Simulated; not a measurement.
# SrTiO3: relaxing cell and atoms and phonons

Aim: for SrTiO3, 2 runs in a chain (relaxing cell and atoms and phonons).

Program: an electronic-structure code. Level of theory: DFT PBE, scalar-relativistic, plane waves, PAW. These are calculated values, not measurements.

**What was measured.**

“Glass-like thermal conductivity in SrTiO3 thermoelectrics induced by A-site vacancies”, 2014, arxiv:1411.0410 reports, for a ceramic of SrTiO3 at 300 K: lattice constant a 3.9052 ± 0.0001 Å.

How close the calculation comes is told below.

**1. The system as given**

Symmetry: Pm-3m, No. 221, cubic system. The conventional cell has a = 3.905 Å, b = 3.905 Å, c = 3.905 Å, α = 90.00°, β = 90.00°, γ = 90.00°. Sr (site symmetry m-3m) has 12 O at 2.76 Å in its first shell of neighbours. Ti (site symmetry m-3m) is surrounded by 6 O at 1.95 Å. O (site symmetry 4/mmm) has 2 Ti at 1.95 Å and 4 Sr at 2.76 Å in its first shell of neighbours.

Coordinates:

```
CELL_PARAMETERS angstrom
3.90500 0.00000 0.00000
0.00000 3.90500 0.00000
0.00000 0.00000 3.90500
ATOMIC_POSITIONS crystal
Sr 0.00000 0.00000 0.00000
Ti 0.50000 0.50000 0.50000
O 0.00000 0.50000 0.50000
O 0.50000 0.00000 0.50000
O 0.50000 0.50000 0.00000
```

The structure rests on an entry of the Crystallography Open Database; cell or positions may have been set otherwise for this series.

**2. Relaxing cell and atoms: SrTiO3, no spin**

Input file input.yaml:

```yaml
crystal:
  lattice:
    - [3.905, 0.0, 0.0]
    - [0.0, 3.905, 0.0]
    - [0.0, 0.0, 3.905]
  atoms:
    - { symbol: Sr, position: [0.0, 0.0, 0.0] }
    - { symbol: Ti, position: [0.5, 0.5, 0.5] }
    - { symbol: O, position: [0.0, 0.5, 0.5] }
    - { symbol: O, position: [0.5, 0.0, 0.5] }
    - { symbol: O, position: [0.5, 0.5, 0.0] }
scf:
  occupations: { method: fixed }
output:
  forces: true
  stress: true
  eigenvalues: true
  write_density: true
  write_potential: true
  elf: true
  volumetric_format: npy
hamiltonian:
  xc: pbe
relax:
  f_tol: 0.001
  max_steps: 60
  cell: { stress_tol: 0.03 }
kpoints:
  mp_grid: { grid: [8, 8, 8] }
```

Run with:

```bash
$ dft run input.yaml --threads 8 --pin off --max-ram 10240MiB --backend cpu --events-out ev --progress --plain --runs-dir out
```

Log:

```text
Warning: RAYON_NUM_THREADS=8 ignored (pool sized by the plan → 8); use --threads N
Engine: dft, aarch64-unknown-linux-gnu
Pseudopotentials: kind: paw
Pseudopotential: Sr, paw, valence charge 10, recommended cutoff 420 eV (normal), Sr.paw
Pseudopotential: Ti, paw, valence charge 12, recommended cutoff 420 eV (normal), Ti.paw
Pseudopotential: O, paw, valence charge 6, recommended cutoff 420 eV (normal), O.paw
Functional definition: PBE
  parameter kappa = 0.804
  parameter beta = 0.06672455060314922
  exchange = pbe_x(kappa = kappa, mu = beta*pi^2/3)
  correlation = pbe_c(beta = beta)
Crystal: 5 atoms, lattice volume = 59.547 Å³
Basis set: ecut = 420 eV, 1189 PW (Γ), exchange–correlation on 54×54×54 points (8 copies of the dense FFT grid, shifted against one another)
Bands: 25, of which v1, the nominal top of the filled ones, is band 20 counted from 1 (19 counted from 0)
Symmetry: 48 space group operations
Space group: Pm-3m (ITA 221), of the structure as read, at distance tolerance 3.9e-5 Å
k-points: 35 of 512
Non-local potential: Sr, projectors of the file, l = 0: 3, l = 1: 2, l = 2: 2
Non-local potential: Ti, projectors of the file, l = 0: 3, l = 1: 2, l = 2: 3, l = 3: 1
Non-local potential: O, projectors of the file, l = 0: 2, l = 1: 2, l = 2: 1
PAW form: soft (Blöchl's): semilocal exchange-correlation on the pseudo side does not see the compensation charge
PAW one-centre angular grid: Sr, 110 points (default); XC on 64 Gauss nodes
PAW one-centre angular grid: Ti, 590 points (default); XC on 64 Gauss nodes
PAW one-centre angular grid: O, 110 points (default); XC on 64 Gauss nodes
Initial density: superposition of atomic densities (neutral atoms: chi_scale 0, normalization atom), corrected by the library's trained network
Initial wavefunctions: pseudopotential atomic-orbital guess
Functional: x = pbe(κ = 0.804, μ = 0.2195149727645171), c = pbe(β = 0.06672455060314922)
SCF iter   1: F=—  HF=-7754.466514 eV  |F-HF|=—  |Δ(HF+E_count)|=         —  Δρ=2.00e-3  dr2=1.33e-3  ethr=1.77e-3  ⟨swp⟩=4.6  Hψ=3742  notcnv=0  defer=78
preconditioner: auto → Resta (q_TF=auto, 2.553 Å⁻¹)  ε∞=5.6  [insulator: Δε(μ)=1.868 eV  Ē_g=12.258 eV  n_scr=18 (ndim 8)  ℏωp=26.4 eV  f_vac=0.000  ε∞_Penn≈5.6]
SCF iter   2: F=—  HF=-7754.468736 eV  |F-HF|=—  |Δ(HF+E_count)|=   2.22e-3  Δρ=1.05e-3  dr2=2.94e-4  ethr=3.33e-6  ⟨swp⟩=3.4  Hψ=2243  notcnv=0  defer=97
SCF iter   3: F=—  HF=-7754.468790 eV  |F-HF|=—  |Δ(HF+E_count)|=   5.40e-5  Δρ=5.32e-4  dr2=4.11e-5  ethr=7.35e-7  ⟨swp⟩=2.0  Hψ=1256  notcnv=0  defer=96
SCF iter   4: F=—  HF=-7754.468228 eV  |F-HF|=—  |Δ(HF+E_count)|=   5.61e-4  Δρ=2.16e-4  dr2=6.37e-6  ethr=1.03e-7  ⟨swp⟩=2.0  Hψ=1440  notcnv=0  defer=76
SCF iter   5: F=—  HF=-7754.468237 eV  |F-HF|=—  |Δ(HF+E_count)|=   8.27e-6  Δρ=3.11e-5  dr2=2.95e-7  ethr=1.59e-8  ⟨swp⟩=2.6  Hψ=1466  notcnv=0  defer=78
SCF iter   6: F=-7754.468237 eV  HF=-7754.468237 eV  |F-HF|=4.61e-10  |Δ(HF+E_count)|=   1.58e-7  Δρ=7.98e-6  dr2=3.48e-8  ethr=2.50e-10  ⟨swp⟩=16.1  Hψ=7466  notcnv=0
SCF 1 converged in 6 iterations: F = -7754.468237 eV  dr2 = 3.48e-8
relax step   1: F+E_penalty+E_count = -7754.46823687 eV  Δ(F+E_penalty+E_count) = +0.000e0 eV  max|allowed force component| = 2.233e-28 eV/Å  Δτ_max = 0.0000 Å  P = +4.325 GPa  Ω = 59.547 Å³  (6 SCF iters, dr2 threshold 1.00e-7 eV, accepted)
Crystal: 5 atoms, lattice volume = 60.829 Å³
Basis set: ecut = 420 eV, 1213 PW (Γ), exchange–correlation on 54×54×54 points (8 copies of the dense FFT grid, shifted against one another)
Initial density: handed on by an earlier stage of this run
Initial wavefunctions: those handed on with the density
iter 1 solved again at ethr=8.40e-6 eV; its pass at ethr=3.10e-3 eV (dr2=3.36e-3 eV) is discarded
SCF iter   1: F=—  HF=-7754.483233 eV  |F-HF|=—  |Δ(HF+E_count)|=         —  Δρ=2.78e-3  dr2=3.53e-3  ethr=8.40e-6  ⟨swp⟩=2.0  Hψ=4211  notcnv=0  defer=60
preconditioner: auto → Resta (q_TF=auto, 2.544 Å⁻¹)  ε∞=5.6  [insulator: Δε(μ)=1.820 eV  Ē_g=12.111 eV  n_scr=18 (ndim 8)  ℏωp=26.1 eV  f_vac=0.000  ε∞_Penn≈5.6]
SCF iter   2: F=—  HF=-7754.482680 eV  |F-HF|=—  |Δ(HF+E_count)|=   5.53e-4  Δρ=1.29e-3  dr2=9.37e-4  ethr=8.40e-6  ⟨swp⟩=2.1  Hψ=1447  notcnv=0  defer=96
SCF iter   3: F=—  HF=-7754.482561 eV  |F-HF|=—  |Δ(HF+E_count)|=   1.19e-4  Δρ=5.22e-4  dr2=1.09e-4  ethr=2.34e-6  ⟨swp⟩=2.0  Hψ=1227  notcnv=0  defer=95
SCF iter   4: F=—  HF=-7754.481945 eV  |F-HF|=—  |Δ(HF+E_count)|=   6.16e-4  Δρ=1.72e-4  dr2=1.37e-5  ethr=2.73e-7  ⟨swp⟩=2.6  Hψ=1507  notcnv=0  defer=67
SCF iter   5: F=-7754.481955 eV  HF=-7754.481954 eV  |F-HF|=7.47e-7  |Δ(HF+E_count)|=   9.38e-6  Δρ=3.36e-5  dr2=4.75e-7  ethr=1.25e-9  ⟨swp⟩=15.2  Hψ=8181  notcnv=0
SCF 2 converged in 5 iterations: F = -7754.481955 eV  dr2 = 4.75e-7
relax step   2: F+E_penalty+E_count = -7754.48195485 eV  Δ(F+E_penalty+E_count) = -1.372e-2 eV  max|allowed force component| = 3.392e-29 eV/Å  Δτ_max = 0.0000 Å  P = +0.329 GPa  Ω = 60.829 Å³  energy of the carried Pulay correction = -4.614e-3 eV  (5 SCF iters, dr2 threshold 5.00e-7 eV, accepted)
Crystal: 5 atoms, lattice volume = 60.937 Å³
iter 1 solved again at ethr=6.49e-8 eV; its pass at ethr=3.10e-3 eV (dr2=2.60e-5 eV) is discarded
SCF iter   1: F=—  HF=-7754.482318 eV  |F-HF|=—  |Δ(HF+E_count)|=         —  Δρ=2.17e-4  dr2=2.27e-5  ethr=6.49e-8  ⟨swp⟩=2.2  Hψ=3839  notcnv=0  defer=38
preconditioner: auto → Resta (q_TF=auto, 2.543 Å⁻¹)  ε∞=5.6  [insulator: Δε(μ)=1.840 eV  Ē_g=12.107 eV  n_scr=18 (ndim 8)  ℏωp=26.1 eV  f_vac=0.000  ε∞_Penn≈5.6]
SCF iter   2: F=—  HF=-7754.481684 eV  |F-HF|=—  |Δ(HF+E_count)|=   6.33e-4  Δρ=9.50e-5  dr2=4.73e-6  ethr=5.66e-8  ⟨swp⟩=2.0  Hψ=1491  notcnv=0  defer=48
SCF iter   3: F=—  HF=-7754.481684 eV  |F-HF|=—  |Δ(HF+E_count)|=   1.28e-7  Δρ=4.92e-5  dr2=1.20e-6  ethr=1.18e-8  ⟨swp⟩=2.4  Hψ=1270  notcnv=0  defer=43
SCF iter   4: F=—  HF=-7754.481685 eV  |F-HF|=—  |Δ(HF+E_count)|=   5.97e-7  Δρ=2.31e-5  dr2=3.10e-7  ethr=2.99e-9  ⟨swp⟩=2.5  Hψ=1300  notcnv=0  defer=43
SCF iter   5: F=-7754.481685 eV  HF=-7754.481685 eV  |F-HF|=2.06e-8  |Δ(HF+E_count)|=   2.22e-7  Δρ=6.12e-6  dr2=2.10e-8  ethr=6.75e-10  ⟨swp⟩=13.2  Hψ=7264  notcnv=0
SCF 3 converged in 5 iterations: F = -7754.481685 eV  dr2 = 2.10e-8
relax step   3: F+E_penalty+E_count = -7754.48168531 eV  Δ(F+E_penalty+E_count) = +2.695e-4 eV  max|allowed force component| = 8.270e-30 eV/Å  Δτ_max = 0.0000 Å  P = +0.011 GPa  Ω = 60.937 Å³  energy of the carried Pulay correction = -4.998e-3 eV  (5 SCF iters, dr2 threshold 2.70e-7 eV, accepted)
Initial wavefunctions: pseudopotential atomic-orbital guess (no wavefunctions were taken with the density)
iter 1 solved again at ethr=2.54e-7 eV; its pass at ethr=3.10e-3 eV (dr2=1.01e-4 eV) is discarded
SCF iter   1: F=—  HF=-7754.487722 eV  |F-HF|=—  |Δ(HF+E_count)|=         —  Δρ=3.22e-4  dr2=5.75e-6  ethr=2.54e-7  ⟨swp⟩=3.9  Hψ=6213  notcnv=0  defer=97
preconditioner: auto → Resta (q_TF=auto, 2.543 Å⁻¹)  ε∞=5.6  [insulator: Δε(μ)=1.844 eV  Ē_g=12.112 eV  n_scr=18 (ndim 8)  ℏωp=26.1 eV  f_vac=0.000  ε∞_Penn≈5.6]
SCF iter   2: F=—  HF=-7754.487339 eV  |F-HF|=—  |Δ(HF+E_count)|=   3.83e-4  Δρ=1.65e-4  dr2=3.53e-6  ethr=1.44e-8  ⟨swp⟩=2.1  Hψ=1543  notcnv=0  defer=86
SCF iter   3: F=—  HF=-7754.487409 eV  |F-HF|=—  |Δ(HF+E_count)|=   6.94e-5  Δρ=8.85e-5  dr2=5.11e-7  ethr=8.83e-9  ⟨swp⟩=2.3  Hψ=1241  notcnv=0  defer=56
SCF iter   4: F=—  HF=-7754.487435 eV  |F-HF|=—  |Δ(HF+E_count)|=   2.58e-5  Δρ=2.10e-5  dr2=4.21e-8  ethr=1.28e-9  ⟨swp⟩=2.7  Hψ=1516  notcnv=0  defer=56
SCF iter   5: F=—  HF=-7754.487436 eV  |F-HF|=—  |Δ(HF+E_count)|=   1.26e-6  Δρ=2.70e-6  dr2=3.39e-9  ethr=1.05e-10  ⟨swp⟩=2.2  Hψ=1218  notcnv=0  defer=55
SCF iter   6: F=—  HF=-7754.487436 eV  |F-HF|=—  |Δ(HF+E_count)|=   3.08e-9  Δρ=4.43e-7  dr2=1.39e-10  ethr=8.48e-12  ⟨swp⟩=2.3  Hψ=1243  notcnv=0  defer=55
SCF iter   7: F=-7754.487436 eV  HF=-7754.487436 eV  |F-HF|=2.73e-12  |Δ(HF+E_count)|=  5.82e-11  Δρ=7.38e-8  dr2=3.98e-12  ethr=1.00e-12  ⟨swp⟩=13.5  Hψ=5918  notcnv=0
SCF 4 converged in 7 iterations: F = -7754.487436 eV  dr2 = 3.98e-12
relax step   4: F+E_penalty+E_count = -7754.48743589 eV  Δ(F+E_penalty+E_count) = -5.751e-3 eV  max|allowed force component| = 9.687e-30 eV/Å  Δτ_max = 0.0000 Å  P = +0.173 GPa  Ω = 60.937 Å³  stress off target by 1.73e-1 GPa  SCF on the basis re-selected at this cell (its energy is not comparable with the rows above)  (7 SCF iters)
basis re-selected at this cell: Δ(F+E_penalty+E_count) = -5.751e-3 eV, ΔP = +0.162 GPa vs the last step (what re-selecting the basis moved, of the pressure what is left beyond the Pulay correction that the steps carried, after the strain that the cell walked since its last selection, with what the two solves' SCF thresholds leave and, on support functions, any second-order correction that the steps lacked; it is no measure of the basis error at this ecutwfc). This SCF's stress stands 1.73e-1 GPa from its target on what of the cell is left free (relax.cell.stress_tol is 3.00e-2 GPa) and its largest allowed force component is 9.69e-30 eV/Å (relax.f_tol is 1.00e-3 eV/Å): not within both, so this SCF does not close the relaxation
Crystal: 5 atoms, lattice volume = 60.996 Å³
iter 1 solved again at ethr=1.55e-8 eV; its pass at ethr=3.10e-3 eV (dr2=6.19e-6 eV) is discarded
SCF iter   1: F=—  HF=-7754.487904 eV  |F-HF|=—  |Δ(HF+E_count)|=         —  Δρ=1.10e-4  dr2=5.24e-6  ethr=1.55e-8  ⟨swp⟩=2.1  Hψ=3850  notcnv=0  defer=37
preconditioner: auto → Resta (q_TF=auto, 2.543 Å⁻¹)  ε∞=5.6  [insulator: Δε(μ)=1.841 eV  Ē_g=12.101 eV  n_scr=18 (ndim 8)  ℏωp=26.0 eV  f_vac=0.000  ε∞_Penn≈5.6]
SCF iter   2: F=—  HF=-7754.487260 eV  |F-HF|=—  |Δ(HF+E_count)|=   6.44e-4  Δρ=4.41e-5  dr2=7.61e-7  ethr=1.31e-8  ⟨swp⟩=2.0  Hψ=1540  notcnv=0  defer=37
SCF iter   3: F=—  HF=-7754.487260 eV  |F-HF|=—  |Δ(HF+E_count)|=   2.78e-8  Δρ=2.34e-5  dr2=2.04e-7  ethr=1.90e-9  ⟨swp⟩=2.5  Hψ=1336  notcnv=0  defer=37
SCF iter   4: F=-7754.487260 eV  HF=-7754.487260 eV  |F-HF|=4.53e-9  |Δ(HF+E_count)|=   3.32e-8  Δρ=1.02e-5  dr2=5.09e-8  ethr=1.88e-10  ⟨swp⟩=12.3  Hψ=6694  notcnv=0
SCF 5 converged in 4 iterations: F = -7754.487260 eV  dr2 = 5.09e-8
relax step   5: F+E_penalty+E_count = -7754.48725997 eV  Δ(F+E_penalty+E_count) = +1.759e-4 eV  max|allowed force component| = 7.389e-30 eV/Å  Δτ_max = 0.0000 Å  P = +0.005 GPa  Ω = 60.996 Å³  energy of the carried Pulay correction = -2.087e-4 eV  (4 SCF iters, dr2 threshold 7.51e-8 eV, accepted)
iter 1 solved again at ethr=2.47e-7 eV; its pass at ethr=3.10e-3 eV (dr2=9.87e-5 eV) is discarded
SCF iter   1: F=—  HF=-7754.488121 eV  |F-HF|=—  |Δ(HF+E_count)|=         —  Δρ=3.48e-5  dr2=3.80e-7  ethr=2.47e-7  ⟨swp⟩=3.9  Hψ=6229  notcnv=0  defer=96
preconditioner: auto → Resta (q_TF=auto, 2.543 Å⁻¹)  ε∞=5.6  [insulator: Δε(μ)=1.842 eV  Ē_g=12.105 eV  n_scr=18 (ndim 8)  ℏωp=26.0 eV  f_vac=0.000  ε∞_Penn≈5.6]
SCF iter   2: F=—  HF=-7754.487484 eV  |F-HF|=—  |Δ(HF+E_count)|=   6.37e-4  Δρ=2.88e-5  dr2=4.58e-7  ethr=9.50e-10  ⟨swp⟩=3.0  Hψ=1741  notcnv=0  defer=87
SCF iter   3: F=—  HF=-7754.487484 eV  |F-HF|=—  |Δ(HF+E_count)|=   1.02e-7  Δρ=1.31e-5  dr2=4.80e-8  ethr=9.50e-10  ⟨swp⟩=2.0  Hψ=956  notcnv=0  defer=87
SCF iter   4: F=—  HF=-7754.487484 eV  |F-HF|=—  |Δ(HF+E_count)|=   2.05e-7  Δρ=4.12e-6  dr2=6.93e-9  ethr=1.20e-10  ⟨swp⟩=1.8  Hψ=886  notcnv=0  defer=87
SCF iter   5: F=—  HF=-7754.487484 eV  |F-HF|=—  |Δ(HF+E_count)|=   1.27e-8  Δρ=1.90e-6  dr2=1.47e-9  ethr=1.73e-11  ⟨swp⟩=2.0  Hψ=1361  notcnv=0  defer=87
SCF iter   6: F=—  HF=-7754.487484 eV  |F-HF|=—  |Δ(HF+E_count)|=  6.46e-10  Δρ=9.02e-7  dr2=3.23e-10  ethr=3.68e-12  ⟨swp⟩=1.8  Hψ=871  notcnv=0  defer=87
SCF iter   7: F=—  HF=-7754.487484 eV  |F-HF|=—  |Δ(HF+E_count)|=  2.36e-11  Δρ=5.32e-7  dr2=9.12e-11  ethr=1.00e-12  ⟨swp⟩=1.5  Hψ=859  notcnv=0  defer=87
SCF iter   8: F=—  HF=-7754.487484 eV  |F-HF|=—  |Δ(HF+E_count)|=  9.09e-12  Δρ=2.34e-7  dr2=1.84e-11  ethr=1.00e-12  ⟨swp⟩=1.0  Hψ=840  notcnv=0  defer=87
SCF iter   9: F=-7754.487484 eV  HF=-7754.487484 eV  |F-HF|=2.73e-12  |Δ(HF+E_count)|=  1.82e-12  Δρ=8.47e-8  dr2=2.47e-12  ethr=1.00e-12  ⟨swp⟩=12.1  Hψ=5071  notcnv=0
SCF 6 converged in 9 iterations: F = -7754.487484 eV  dr2 = 2.47e-12
relax step   6: F+E_penalty+E_count = -7754.48748410 eV  Δ(F+E_penalty+E_count) = -2.241e-4 eV  max|allowed force component| = 7.100e-30 eV/Å  Δτ_max = 0.0000 Å  P = +0.008 GPa  Ω = 60.996 Å³  stress off target by 7.89e-3 GPa  SCF on the basis re-selected at this cell (its energy is not comparable with the rows above)  (9 SCF iters)
basis re-selected at this cell: Δ(F+E_penalty+E_count) = -2.241e-4 eV, ΔP = +0.003 GPa vs the last step (what re-selecting the basis moved, of the pressure what is left beyond the Pulay correction that the steps carried, after the strain that the cell walked since its last selection, with what the two solves' SCF thresholds leave and, on support functions, any second-order correction that the steps lacked; it is no measure of the basis error at this ecutwfc). This SCF's stress stands 7.89e-3 GPa from its target on what of the cell is left free (relax.cell.stress_tol is 3.00e-2 GPa) and its largest allowed force component is 7.10e-30 eV/Å (relax.f_tol is 1.00e-3 eV/Å): within both
SCF converged after 9 iterations
Free energy (F): -7754.487484 eV
Harris-Foulkes:  -7754.487484 eV  (|F-HF|=2.73e-12)
Internal energy: -7754.487484 eV  (E = F + TS)
E sigma→0 (E₀):  -7754.487484 eV
Fermi energy:    9.659339 eV
--- Per-component energies (eV) ---
  E_band       = -218.253766
  E_kinetic    = 1045.755427
  E_local      = -2414.589393  (includes V_loc(G=0)·N_el)
  E_nonlocal   = 347.835365
  E_hartree    = 844.073345
  E_xc         = -495.951955
  E_vxc        = -571.539030  (∫ρ·V_xc dr)
  E_paw        = -4213.382248  (= ΣΔE_a)
  E_vpaw       = -313.870320  (= ΣTr[D̂ρ^β])
  E_aug_tail   = 0.007474  (compensation charges beyond the density's cutoff)
  E_ewald      = -2868.235498
  E_smearing   = -0.000000  (= −TS)
  E_closure    = -0.000000  (closes the sum)
  Σ components = -7754.487484   (vs F -7754.487484, Δ=0.00e0)
--- Forces (eV/Å), atoms counted from 1 ---
  atom   1  Sr     0.00000000     0.00000000    -0.00000000
  atom   2  Ti    -0.00000000    -0.00000000    -0.00000000
  atom   3  O      0.00000000     0.00000000    -0.00000000
  atom   4  O      0.00000000     0.00000000     0.00000000
  atom   5  O     -0.00000000     0.00000000     0.00000000
  max |Σ_I F_I| component: 3.94e-30 eV/Å
--- Stress (GPa, compression-positive) ---
        0.007887      -0.000000       0.000000
       -0.000000       0.007887      -0.000000
        0.000000      -0.000000       0.007887
  P = ⅓ Tr σ = 0.0079 GPa (0.079 kbar)
--- Band table (eV; the first three rows and the last of 35) ---
  k-point 0: bands = ["-46.8333", "-23.1295", "-23.0785", "-23.0785", "-23.0785", "-7.6713", "-6.7085", "-6.7085", "-5.1171", "-5.1171", "-5.1171", "6.8674", "6.8674", "6.8674", "8.5275", "8.5275", "8.5275", "9.3008", "9.3008", "9.3008", "11.5012", "11.5012", "11.5012", "13.8374", "13.8374"]
  k-point 1: bands = ["-46.8331", "-23.1511", "-23.0781", "-23.0781", "-23.0631", "-7.6755", "-6.7158", "-6.7032", "-5.1108", "-5.1108", "-5.0175", "6.6697", "6.8600", "6.8600", "8.3320", "8.3320", "8.3977", "8.8399", "9.2059", "9.2059", "11.5230", "11.8368", "11.8368", "13.8396", "14.2899"]
  k-point 2: bands = ["-46.8328", "-23.1873", "-23.0771", "-23.0771", "-23.0414", "-7.7314", "-6.6903", "-6.6478", "-5.0956", "-5.0956", "-4.8096", "6.1738", "6.8486", "6.8486", "7.9085", "7.9085", "8.0208", "8.1125", "9.0668", "9.0668", "11.5768", "12.5155", "12.5155", "13.8435", "15.1035"]
  k-point 34: bands = ["-46.8300", "-23.1357", "-23.1357", "-23.1357", "-23.0752", "-6.3860", "-6.3860", "-6.3860", "-5.3591", "-5.3591", "-5.3591", "5.0882", "5.5862", "5.5862", "6.0059", "6.0059", "6.0059", "9.6593", "9.6593", "9.6593", "13.9973", "13.9973", "13.9973", "16.5429", "16.5429"]
--- Relaxed structure (4 steps of the walk, 4 accepted, 2 SCFs on fresh bases) ---
  F+E_penalty+E_count = -7754.48748410 eV   max|allowed force component| = 7.100e-30 eV/Å   (the final SCF, on the basis selected at the relaxed cell)
  cell:  # Å, volume = 60.9957 Å³
    - [3.936404544401932, 6.5802606433230555e-34, -4.172848212839011e-34]
    - [7.864213939581212e-34, 3.936404544401932, 0.0]
    - [-4.172848212839011e-34, 3.209883240645393e-35, 3.936404544401932]
  atoms:
    - { symbol: Sr, position: [4.685360940251225e-34, 3.452371219135989e-35, 1.6439862948248415e-35] }
    - { symbol: Ti, position: [0.5, 0.5, 0.5] }
    - { symbol: O, position: [-3.2879725896496286e-34, 0.5, 0.5] }
    - { symbol: O, position: [0.5, 7.562336956192567e-35, 0.5] }
    - { symbol: O, position: [0.5, 0.5, -1.643986294824448e-35] }
```

Wall time 6.8 s (8 threads of Arm Neoverse N1, shared host); peak memory 0.45 GiB.

The steps of the relaxation:

| step | energy from step 1 (eV/cell) | largest force component (eV/Å) | pressure (GPa) | volume (Å³) |
| --- | --- | --- | --- | --- |
| 1 | 0.0000 | 0.0000 | 4.32 | 59.55 |
| 2 | -0.0137 | 0.0000 | 0.33 | 60.83 |
| 3 | -0.0134 | 0.0000 | 0.01 | 60.94 |
| 4 | -0.0192 | 0.0000 | 0.17 | 60.94 |
| 5 | -0.0190 | 0.0000 | 0.01 | 61.00 |
| 6 | -0.0192 | 0.0000 | 0.01 | 61.00 |

Step 1 is the start. Steps 4, 6 each repeat the geometry before them on a plane-wave basis chosen anew, so the energy can jump there without any move.

|  | before | after | change |
| --- | --- | --- | --- |
| a (Å) | 3.905 | 3.936 | +0.8 % |
| b (Å) | 3.905 | 3.936 | +0.8 % |
| c (Å) | 3.905 | 3.936 | +0.8 % |
| volume (Å³/atom) | 11.91 | 12.20 | +2.4 % |
| shortest distance (Å) | 1.952 | 1.968 | +0.8 % |
| space group (0.01 Å) | Pm-3m | Pm-3m | same |

The run keeps the 48 symmetry operations of the start, so it could not have lowered the symmetry.

Density in a lattice plane of the grid's cell (edges 3.94 and 3.94 Å, at 0.500 of the third edge), which holds Ti and O.

Ten even steps from '0' (0.03 e/Å³) to '9' (10.02 e/Å³):
```
000000001246664210000000
000000000124442100000000
000000000011211000000000
000000000000000000000000
000000000000000000000000
000000000001110000000000
111000000123332100000011
432110001246764210001123
664210002479997420001246
765310012589998521001356
664210002479997420001246
432110001246764210001123
111000000123332100000011
000000000001110000000000
000000000000000000000000
000000000000000000000000
000000000011211000000000
000000000124442100000000
000000001246664210000000
000000001356765310000000
```
Columns run along the first of these edges and rows up along the second, over one cell in 24 and 20 even steps from the bottom left corner. Atoms in the plane (fractional): Ti at (0.50, 0.50), O at (1.00, 0.50), O at (0.50, 1.00).

ELF in the same plane.

Ten even steps from '0' (0.00) to '9' (0.83):
```
000014789986568998741000
000012589999899998521000
110001368999999986310001
432111134667776643111123
776421011122222111012467
998753100123432100135789
999974112467876421147999
899985224776667742258999
568996236752125763269986
247996236740004763269974
568996236752125763269986
899985224776667742258999
999974112467876421147999
998753100123432100135789
776421011122222111012467
432111134667776643111123
110001368999999986310001
000012589999899998521000
000014789986568998741000
000024799974247999742000
```
Columns run along the first of these edges and rows up along the second, over one cell in 24 and 20 even steps from the bottom left corner. Atoms in the plane (fractional): Ti at (0.50, 0.50), O at (1.00, 0.50), O at (0.50, 1.00).

Both are smooth fields of the valence electrons: close to the nuclei they are not physical.

Maxima of ELF outside the ion cores: 0.83 in the shell around O, 0.6 Å from O.

[end of part 1 of 2]
